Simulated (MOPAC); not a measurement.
# ZrBr4 (zirconium tetrabromide): PM6-D3H4

Aim: a geometry optimisation of ZrBr4 (zirconium tetrabromide). 

The results are computed with MOPAC 23.2.5.

**The experiment to reproduce.**

From NIST-JANAF tables, for the gas at 298.15 K: heat of formation -154.1 kcal/mol.

The runs below are set against these values where they give the same quantity.

### Step 1. The system as given

ZrBr4 has 5 atoms, charge 0, and is taken as a singlet. SMILES: `[Br][Zr]([Br])([Br])[Br]`. All atoms were displaced at random from a relaxed shape. The run starts from this shape.

Bond lengths: Br1–Zr2 2.505 Å, Zr2–Br3 2.457 Å, Zr2–Br4 2.485 Å, Zr2–Br5 2.470 Å. Angles: Br1–Zr2–Br3 109.6°, Br1–Zr2–Br4 107.9°, Br1–Zr2–Br5 109.8°, Br3–Zr2–Br4 109.8°, Br3–Zr2–Br5 109.3°, Br4–Zr2–Br5 110.5°.

### Step 2. A structure relaxation at PM6-D3H4

File run.mop:

```
PM6-D3H4 CHARGE=0 CYCLES=300 GNORM=0.05 MULLIK BONDS DISP THREADS=1 AUX(PRECISION=6)
Br4Zr

Br    -1.248591    -0.689962     2.042176
Zr     0.007810     0.011366    -0.008463
Br     2.353111    -0.694397     0.181686
Br    -1.047467    -1.097493    -1.966577
Br    -0.087398     2.467896    -0.251342
```

On the command line:

```console
mopac run.mop
```

run.out:

```text
MOPAC v23.2.5
PM6-D3H4 CALCULATION RESULTS
[...]
 *  GNORM      - EXIT WHEN GRADIENT NORM DROPS BELOW 0.050
[...]
           Empirical Formula: Br4 Zr  =     5 atoms
      MOLECULAR POINT GROUP   :   C1
[...]
 CYCLE:     1 TIME:   0.023 TIME LEFT:  2.00D  GRAD.:    12.604 HEAT: -132.5296
[...]
 CYCLE:    18 TIME:   0.016 TIME LEFT:  2.00D  GRAD.:     0.038 HEAT: -132.9146
[...]
     SCF FIELD WAS ACHIEVED
[...]
                              SUM =       -132.91457 KCAL/MOL = FINAL HEAT OF FORMATION
          TOTAL ENERGY            =       -977.09797 EV
          ELECTRONIC ENERGY       =      -2434.69905 EV
          CORE-CORE REPULSION     =       1457.60108 EV
          COSMO AREA              =        179.98 SQUARE ANGSTROMS
          COSMO VOLUME            =        206.07 CUBIC ANGSTROMS
          GRADIENT NORM           =          0.03755          =       0.01679 PER ATOM
          IONIZATION POTENTIAL    =         10.194177 EV
          HOMO LUMO ENERGIES (EV) =        -10.194 -2.973
          NO. OF FILLED LEVELS    =         16
          MOLECULAR WEIGHT        =        410.8360         POINT GROUP:  Td
[...]
                             CARTESIAN COORDINATES
   1   Br       -1.219203373    -0.665724649     2.023159260
   2   Zr       -0.004385151    -0.000035547    -0.000857560
   3   Br        2.337310655    -0.705056051     0.184804897
   4   Br       -1.026908395    -1.068343534    -1.957437736
   5   Br       -0.108513781     2.437350401    -0.252709577
           Empirical Formula: Br4 Zr  =     5 atoms
      MOLECULAR POINT GROUP   :   Td
[...]
              NET ATOMIC CHARGES AND DIPOLE CONTRIBUTIONS
  ATOM NO.   TYPE          CHARGE      No. of ELECS.   s-Pop       p-Pop       d-Pop
    1         Br          -0.222407        7.2224     1.93737     5.28286     0.00217
    2         Zr           0.889373        3.1106     0.15312     1.24164     1.71587
    3         Br          -0.222333        7.2223     1.93735     5.28281     0.00217
    4         Br          -0.222318        7.2223     1.93735     5.28279     0.00217
    5         Br          -0.222315        7.2223     1.93735     5.28279     0.00217
 DIPOLE           X         Y         Z       TOTAL
 POINT-CHG.     0.000     0.002    -0.002     0.003
 HYBRID        -0.000     0.001    -0.001     0.001
 SUM           -0.000     0.003    -0.003     0.004
[...]
 * JOB ENDED NORMALLY *
[...]
```

Run time: 0.24 s. Hardware: 1 thread of Arm Neoverse N1, shared host.

The path in brief:

| step | energy from the first frame kept (eV) | largest force (eV/Å) |
| --- | --- | --- |
| 0 | 0.0000 | 0.3664 |
| 1 | -0.0130 | 0.1278 |
| 2 | -0.0148 | 0.0541 |
| 3 | -0.0151 | 0.0343 |
| 4 | -0.0156 | 0.0472 |
| 5 | -0.0159 | 0.0494 |
| 6 | -0.0163 | 0.0383 |
| 7 | -0.0163 | 0.0271 |
| 8 | -0.0164 | 0.0314 |
| 9 | -0.0165 | 0.0190 |
| 10 | -0.0166 | 0.0178 |
| 11 | -0.0166 | 0.0184 |
| 12 | -0.0167 | 0.0094 |
| 13 | -0.0167 | 0.0045 |
| 14 | -0.0167 | 0.0017 |
| 15 | -0.0167 | 0.0016 |
| 16 | -0.0167 | 0.0016 |
| 17 | -0.0167 | 0.0011 |

After the run. Bond lengths: Br1–Zr2 2.453 Å, Zr2–Br3 2.453 Å, Zr2–Br4 2.453 Å, Zr2–Br5 2.453 Å. Angles: Br1–Zr2–Br3 109.4°, Br1–Zr2–Br4 109.5°, Br1–Zr2–Br5 109.5°, Br3–Zr2–Br4 109.5°, Br3–Zr2–Br5 109.5°, Br4–Zr2–Br5 109.5°.

### Step 3. What came out

Level: PM6-D3H4.

| quantity | value |
| --- | --- |
| total energy at the end | -35.90769 Eh |
| dipole moment | 0.00 D |
| HOMO energy | -10.19 eV |
| LUMO energy | -2.97 eV |
| HOMO–LUMO gap | 7.22 eV |
| dispersion energy | -2.08 kJ/mol |
| heat of formation | -132.9 kcal/mol |

In words: At the final geometry: Bond lengths: Br1–Zr2 2.453 Å, Zr2–Br3 2.453 Å, Zr2–Br4 2.453 Å, Zr2–Br5 2.453 Å. Angles: Br1–Zr2–Br3 109.4°, Br1–Zr2–Br4 109.5°, Br1–Zr2–Br5 109.5°, Br3–Zr2–Br4 109.5°, Br3–Zr2–Br5 109.5°, Br4–Zr2–Br5 109.5°. The optimisation took 17 steps and changed the energy by -0.017 eV. Mulliken charges run from -0.42 on Br1 to +1.69 on Zr2. The measured heat of formation at 298 K is -154.1 kcal/mol (NIST-JANAF tables); the method is off by +21.2 kcal/mol.
